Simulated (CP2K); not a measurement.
# C8H19N (diisobutylamine): a chain of runs

Wanted: a geometry optimisation (PDG), then a structure relaxation of C8H19N (diisobutylamine). 

The calculation is run with CP2K 2026.2.

2 further runs of the same task are left out: 2 set aside as unsound or not needed.

**Experimental background.**

CRC Handbook of Chemistry and Physics quotes, for the gas at 298.15 K: heat of formation -42.8 kcal/mol.

The runs below are set against these values where they give the same quantity.

**1. The structure to begin with**

C8H19N has 28 atoms, charge 0, and is taken as a singlet. As SMILES, `CC(C)CNCC(C)C`. Geometry: relaxed at GFN2-xTB. This is one conformer, not always the lowest. The run starts from this shape.

Some bond lengths: C1–C2 1.528 Å, C2–C3 1.526 Å, C2–C4 1.534 Å, C4–N5 1.449 Å, N5–C6 1.449 Å, C6–C7 1.531 Å, C7–C8 1.526 Å, C7–C9 1.526 Å, C1–H10 1.087 Å, C1–H11 1.088 Å, C1–H12 1.088 Å, C2–H13 1.096 Å, C3–H14 1.086 Å, C3–H15 1.087 Å, C3–H16 1.087 Å, C4–H17 1.095 Å. Some angles: C1–C2–C3 110.6°, C1–C2–C4 111.9°, C3–C2–C4 110.3°, C2–C4–N5 112.0°, C4–N5–C6 113.4°, N5–C6–C7 110.9°, C6–C7–C8 110.4°, C6–C7–C9 110.2°, C8–C7–C9 110.8°, C1–C2–H13 108.1°.

**2. A structure relaxation at PDG (run 1)**

run.inp reads:

```
&GLOBAL
 PROJECT_NAME run
 RUN_TYPE GEO_OPT
 PRINT_LEVEL LOW
&END GLOBAL

&FORCE_EVAL
 METHOD QS
 &DFT
  CHARGE 0
  MULTIPLICITY 1
  &QS
   METHOD PDG
   EPS_DEFAULT 1.0E-10
   &SE
    &COULOMB
     CUTOFF [angstrom] 50
     RC_RANGE [angstrom] 0
    &END COULOMB
    &EXCHANGE
     CUTOFF [angstrom] 50
     RC_RANGE [angstrom] 0
    &END EXCHANGE
   &END SE
  &END QS
  &POISSON
   PERIODIC NONE
   POISSON_SOLVER ANALYTIC
  &END POISSON
  &SCF
   SCF_GUESS ATOMIC
   EPS_SCF 1.0E-07
   MAX_SCF 100
   ADDED_MOS 2
   &DIAGONALIZATION
    ALGORITHM STANDARD
   &END DIAGONALIZATION
   &MIXING
    METHOD DIRECT_P_MIXING
    ALPHA 0.4
   &END MIXING
  &END SCF
  &PRINT
   &MOMENTS
    PERIODIC F
    REFERENCE COM
    MAX_MOMENT 1
   &END MOMENTS
   &MULLIKEN OFF
   &END MULLIKEN
   &HIRSHFELD OFF
   &END HIRSHFELD
  &END PRINT
 &END DFT
 &SUBSYS
  &CELL
   ABC [angstrom] 14.8 15.1 18.1
   PERIODIC NONE
  &END CELL
  &COORD
   C      6.785140     8.045940     6.005180
   C      6.270970     6.912870     6.891940
   C      7.332320     5.827430     7.045080
   C      5.827950     7.420650     8.270110
   N      6.936010     7.962610     9.029700
   C      6.577480     8.340510    10.381570
   C      7.791340     8.892260    11.133730
   C      7.387070     9.354160    12.531090
   C      8.889290     7.835630    11.208890
   H      7.728000     8.433480     6.383570
   H      6.063120     8.859230     5.959620
   H      6.953310     7.682770     4.993650
   H      5.385690     6.479670     6.411520
   H      8.178850     6.220190     7.600960
   H      7.674450     5.486050     6.071100
   H      6.931060     4.976270     7.589250
   H      5.426000     6.577830     8.842090
   H      5.007690     8.152920     8.142670
   H      7.311960     8.773850     8.546890
   H      6.215170     7.441160    10.890630
   H      5.760800     9.087470    10.404880
   H      8.174820     9.756120    10.577130
   H      6.619770    10.123730    12.478150
   H      6.995130     8.518100    13.106350
   H      8.246240     9.761460    13.059140
   H      9.117160     7.469340    10.212320
   H      9.792310     8.250000    11.651070
   H      8.560230     6.995620    11.816330
  &END COORD
 &END SUBSYS
&END FORCE_EVAL

&MOTION
 &GEO_OPT
  OPTIMIZER BFGS
  MAX_ITER 100
  MAX_FORCE 4.5E-04
  RMS_FORCE 3.0E-04
 &END GEO_OPT
 &PRINT
  &TRAJECTORY
   &EACH
    GEO_OPT 1
   &END EACH
  &END TRAJECTORY
  &FORCES ON
   &EACH
    GEO_OPT 1
   &END EACH
  &END FORCES
  &RESTART OFF
  &END RESTART
  &RESTART_HISTORY OFF
  &END RESTART_HISTORY
 &END PRINT
&END MOTION
```

On the command line:

```console
$ OMP_NUM_THREADS=1 cp2k.psmp -i run.inp -o run.out
```

The log of the run:

```text
CP2K| version string:                                       CP2K version 2026.2
[...]
 GLOBAL| Method name                                                        CP2K
[...]
 GLOBAL| Run type                                                        GEO_OPT
[...]
                             - Atoms:                                         28
[...]
                             - Spherical basis functions:                     55
[...]
 Number of electrons:                                                         56
[...]
     1 P_Mix/Diag. 0.40E+00    0.0     0.78311663       -34.8966175879 -3.49E+01
[...]
  *** SCF run converged in    21 steps ***
[...]
 ENERGY| Total FORCE_EVAL ( QS ) energy [hartree]            -52.327826105816257
[...]
 OPT| Step number                                                              0
[...]
 OPT| Total energy [hartree]                                      -52.3278261058
[...]
 OPT| Step number                                                             51
[...]
 OPT| Total energy [hartree]                                      -52.3394876200
[...]
 OPT| Step number                                                             52
[...]
 OPT| Total energy [hartree]                                      -52.3394880894
[...]
 ***                    GEOMETRY OPTIMIZATION COMPLETED                      ***
[...]
    10 DIIS/Diag.  0.43E-07    0.0     0.00000006       -52.3394880894 -3.98E-13
  *** SCF run converged in    10 steps ***
  Core-core repulsion energy [eV]:                           6649.06199264573388
  Core Hamiltonian energy [eV]:                             -2109.85735681503456
  Two-electron integral energy [eV]:                       -11926.86907417319162
  Electronic energy [eV]:                                   -8073.29189390162992
  Total energy [eV]:                                        -1424.22990125589558
  Atomic reference energy [eV]:                              1422.24473910289703
  Heat of formation [kcal/mol]:                               -45.77893041035819
[...]
 SE_DIPOLE| Moment [Debye]          0.69032964      -0.89156622       0.07137602
 SE_DIPOLE| Derivative [a.u.]       0.00000000       0.00000000       0.00000000
 ENERGY| Total FORCE_EVAL ( QS ) energy [hartree]            -52.339488089384417
[...]
```

Run time: 2.6 s. Hardware: 1 thread of Intel Xeon 6975P-C (Granite Rapids), shared host; peak memory 0.19 GiB.

Steps, from the record of the run:

| step | energy from the first frame kept (eV) | largest force (eV/Å) |
| --- | --- | --- |
| 1 | 0.0000 | 1.1498 |
| 4 | -0.0790 | 0.1314 |
| 7 | -0.0852 | 0.0571 |
| 10 | -0.0884 | 0.0395 |
| 13 | -0.0908 | 0.0597 |
| 16 | -0.0932 | 0.0289 |
| 19 | -0.0941 | 0.0293 |
| 22 | -0.0951 | 0.0248 |
| 25 | -0.0963 | 0.0737 |
| 28 | -0.0986 | 0.0219 |
| 31 | -0.0994 | 0.0178 |
| 34 | -0.0996 | 0.0180 |
| 37 | -0.1003 | 0.0379 |
| 40 | -0.1007 | 0.0158 |
| 43 | -0.1008 | 0.0078 |
| 46 | -0.1010 | 0.0262 |
| 49 | -0.1014 | 0.0218 |
| 52 | -0.1015 | 0.0056 |
| 53 | -0.1015 | 0.0056 |

After the run. Some bond lengths: C1–C2 1.527 Å, C2–C3 1.524 Å, C2–C4 1.538 Å, C4–N5 1.487 Å, N5–C6 1.489 Å, C6–C7 1.539 Å, C7–C8 1.528 Å, C7–C9 1.525 Å, C1–H10 1.094 Å, C1–H11 1.093 Å, C1–H12 1.094 Å, C2–H13 1.133 Å, C3–H14 1.094 Å, C3–H15 1.093 Å, C3–H16 1.093 Å, C4–H17 1.115 Å. Some angles: C1–C2–C3 109.7°, C1–C2–C4 111.8°, C3–C2–C4 111.2°, C2–C4–N5 112.7°, C4–N5–C6 112.4°, N5–C6–C7 111.0°, C6–C7–C8 108.6°, C6–C7–C9 110.4°, C8–C7–C9 109.0°, C1–C2–H13 108.2°.

**3. A structure relaxation at PDG (run 2)**

calc.inp reads:

```
&GLOBAL
  PROJECT_NAME calc
  RUN_TYPE GEO_OPT
  PRINT_LEVEL LOW
&END GLOBAL
&FORCE_EVAL
  METHOD QS
  &DFT
    CHARGE 0
    MULTIPLICITY 1
    ! Quickstep
    &QS
      METHOD PDG
      EPS_DEFAULT 1.0E-10
      &SE
        &COULOMB
          CUTOFF [angstrom] 50
          RC_RANGE [angstrom] 0
        &END COULOMB
        &EXCHANGE
          CUTOFF [angstrom] 50
          RC_RANGE [angstrom] 0
        &END EXCHANGE
      &END SE
    &END QS
    &POISSON
      PERIODIC NONE
      POISSON_SOLVER ANALYTIC
    &END POISSON
    ! SCF settings
    &SCF
      SCF_GUESS ATOMIC
      EPS_SCF 1.0E-07
      MAX_SCF 100
      ADDED_MOS 2
      &DIAGONALIZATION
        ALGORITHM STANDARD
      &END DIAGONALIZATION
      &MIXING
        METHOD DIRECT_P_MIXING
        ALPHA 0.4
      &END MIXING
    &END SCF
    ! extra output
    &PRINT
      &MOMENTS
        PERIODIC F
        REFERENCE COM
        MAX_MOMENT 1
      &END MOMENTS
      &MULLIKEN OFF
      &END MULLIKEN
      &HIRSHFELD OFF
      &END HIRSHFELD
    &END PRINT
  &END DFT
  &SUBSYS
    &CELL
      ABC [angstrom] 15.8 15.5 17.1
      PERIODIC NONE
    &END CELL
    &COORD
      C      5.785642     6.218636    10.468674
      C      7.021088     6.883564    11.073740
      C      8.180133     5.894144    11.149630
      C      7.440366     8.133537    10.289372
      N      7.861076     7.811336     8.941157
      C      8.378134     8.950984     8.211255
      C      8.816382     8.543068     6.802294
      C      9.291264     9.763326     6.018163
      C      9.914332     7.486438     6.877454
      H      6.020562     5.775026     9.504114
      H      4.982648     6.941692    10.337448
      H      5.427726     5.427358    11.123764
      H      6.767676     7.213280    12.088262
      H      8.500598     5.629346    10.146107
      H      7.879540     4.991652    11.676298
      H      9.024402     6.335734    11.672900
      H      8.296724     8.593412    10.793590
      H      6.613824     8.869608    10.307130
      H      7.078007     7.416088     8.428188
      H      9.244234     9.331130     8.763162
      H      7.640662     9.773690     8.142322
      H      7.950121     8.111206     6.286347
      H      8.501736    10.508348     5.944837
      H     10.147769    10.218650     6.510723
      H      9.586806     9.475808     5.011738
      H     10.142202     7.120148     5.880884
      H     10.817352     7.900808     7.319634
      H      9.585272     6.646428     7.484894
    &END COORD
  &END SUBSYS
&END FORCE_EVAL
&MOTION
  &GEO_OPT
    OPTIMIZER BFGS
    MAX_ITER 100
    MAX_FORCE 4.5E-04
    RMS_FORCE 3.0E-04
  &END GEO_OPT
  ! extra output
  &PRINT
    &TRAJECTORY
      &EACH
        GEO_OPT 1
      &END EACH
    &END TRAJECTORY
    &FORCES ON
      &EACH
        GEO_OPT 1
      &END EACH
    &END FORCES
    &RESTART OFF
    &END RESTART
    &RESTART_HISTORY OFF
    &END RESTART_HISTORY
  &END PRINT
&END MOTION
```

On the command line:

```console
$ OMP_NUM_THREADS=1 cp2k.psmp -i calc.inp > calc.out 2>&1
```

The log of the run:

```text
CP2K| version string:                                       CP2K version 2026.2
[...]
 GLOBAL| Method name                                                        CP2K
[...]
 GLOBAL| Run type                                                        GEO_OPT
[...]
                             - Atoms:                                         28
[...]
                             - Spherical basis functions:                     55
[...]
 Number of electrons:                                                         56
[...]
     1 P_Mix/Diag. 0.40E+00    0.0     0.79298314       -34.8967344764 -3.49E+01
[...]
  *** SCF run converged in    21 steps ***
[...]
 ENERGY| Total FORCE_EVAL ( QS ) energy [hartree]            -52.327855080883779
[...]
 OPT| Step number                                                              0
[...]
 OPT| Total energy [hartree]                                      -52.3278550809
[...]
 OPT| Step number                                                             52
[...]
 OPT| Total energy [hartree]                                      -52.3394875732
[...]
 OPT| Step number                                                             53
[...]
 OPT| Total energy [hartree]                                      -52.3394878317
[...]
 ***                    GEOMETRY OPTIMIZATION COMPLETED                      ***
[...]
    10 DIIS/Diag.  0.52E-07    0.0     0.00000006       -52.3394878317 -5.12E-13
  *** SCF run converged in    10 steps ***
  Core-core repulsion energy [eV]:                           6649.16687861373430
  Core Hamiltonian energy [eV]:                             -2109.85612832685274
  Two-electron integral energy [eV]:                       -11927.08128905932790
  Electronic energy [eV]:                                   -8073.39677285651760
  Total energy [eV]:                                        -1424.22989424278330
  Atomic reference energy [eV]:                              1422.24473910289703
  Heat of formation [kcal/mol]:                               -45.77876868413020
[...]
 SE_DIPOLE| Moment [Debye]          0.86515538      -0.70090857       0.18775054
 SE_DIPOLE| Derivative [a.u.]       0.00000000       0.00000000       0.00000000
 ENERGY| Total FORCE_EVAL ( QS ) energy [hartree]            -52.339487831657266
[...]
```

It took 2.8 s on 1 thread of Intel Xeon 6975P-C (Granite Rapids), shared host; peak memory 0.19 GiB.

Steps, from the record of the run:

| step | energy from the first frame kept (eV) | largest force (eV/Å) |
| --- | --- | --- |
| 1 | 0.0000 | 1.0972 |
| 4 | -0.0777 | 0.1194 |
| 7 | -0.0839 | 0.0437 |
| 10 | -0.0872 | 0.0373 |
| 13 | -0.0895 | 0.0673 |
| 16 | -0.0918 | 0.0312 |
| 19 | -0.0928 | 0.0301 |
| 22 | -0.0937 | 0.0246 |
| 25 | -0.0950 | 0.0755 |
| 28 | -0.0974 | 0.0197 |
| 31 | -0.0980 | 0.0191 |
| 34 | -0.0982 | 0.0151 |
| 37 | -0.0989 | 0.0392 |
| 40 | -0.0993 | 0.0149 |
| 43 | -0.0994 | 0.0072 |
| 46 | -0.0996 | 0.0300 |
| 49 | -0.1000 | 0.0204 |
| 52 | -0.1001 | 0.0060 |
| 54 | -0.1001 | 0.0032 |

After the run. Some bond lengths: C1–C2 1.527 Å, C2–C3 1.524 Å, C2–C4 1.538 Å, C4–N5 1.487 Å, N5–C6 1.489 Å, C6–C7 1.539 Å, C7–C8 1.528 Å, C7–C9 1.525 Å, C1–H10 1.094 Å, C1–H11 1.093 Å, C1–H12 1.094 Å, C2–H13 1.133 Å, C3–H14 1.094 Å, C3–H15 1.093 Å, C3–H16 1.093 Å, C4–H17 1.115 Å. Some angles: C1–C2–C3 109.7°, C1–C2–C4 111.8°, C3–C2–C4 111.2°, C2–C4–N5 112.6°, C4–N5–C6 112.4°, N5–C6–C7 111.0°, C6–C7–C8 108.6°, C6–C7–C9 110.4°, C8–C7–C9 109.0°, C1–C2–H13 108.2°.

**4. Summary of results**

| quantity | value |
| --- | --- |
| run 1, PDG: total energy at the end | -52.33949 Eh |
| run 1, PDG: dipole moment (of the density that the program reports) | 1.13 D |
| run 1, PDG: heat of formation | -45.8 kcal/mol |
| run 2, PDG: total energy at the end | -52.33949 Eh |

The optimisation (run 1, PDG) took 52 steps and changed the energy by -0.317 eV. The optimisation (run 2, PDG) took 53 steps and changed the energy by -0.317 eV. The measured heat of formation at 298 K is -42.8 kcal/mol (CRC Handbook of Chemistry and Physics); the method is off by -2.9 kcal/mol.
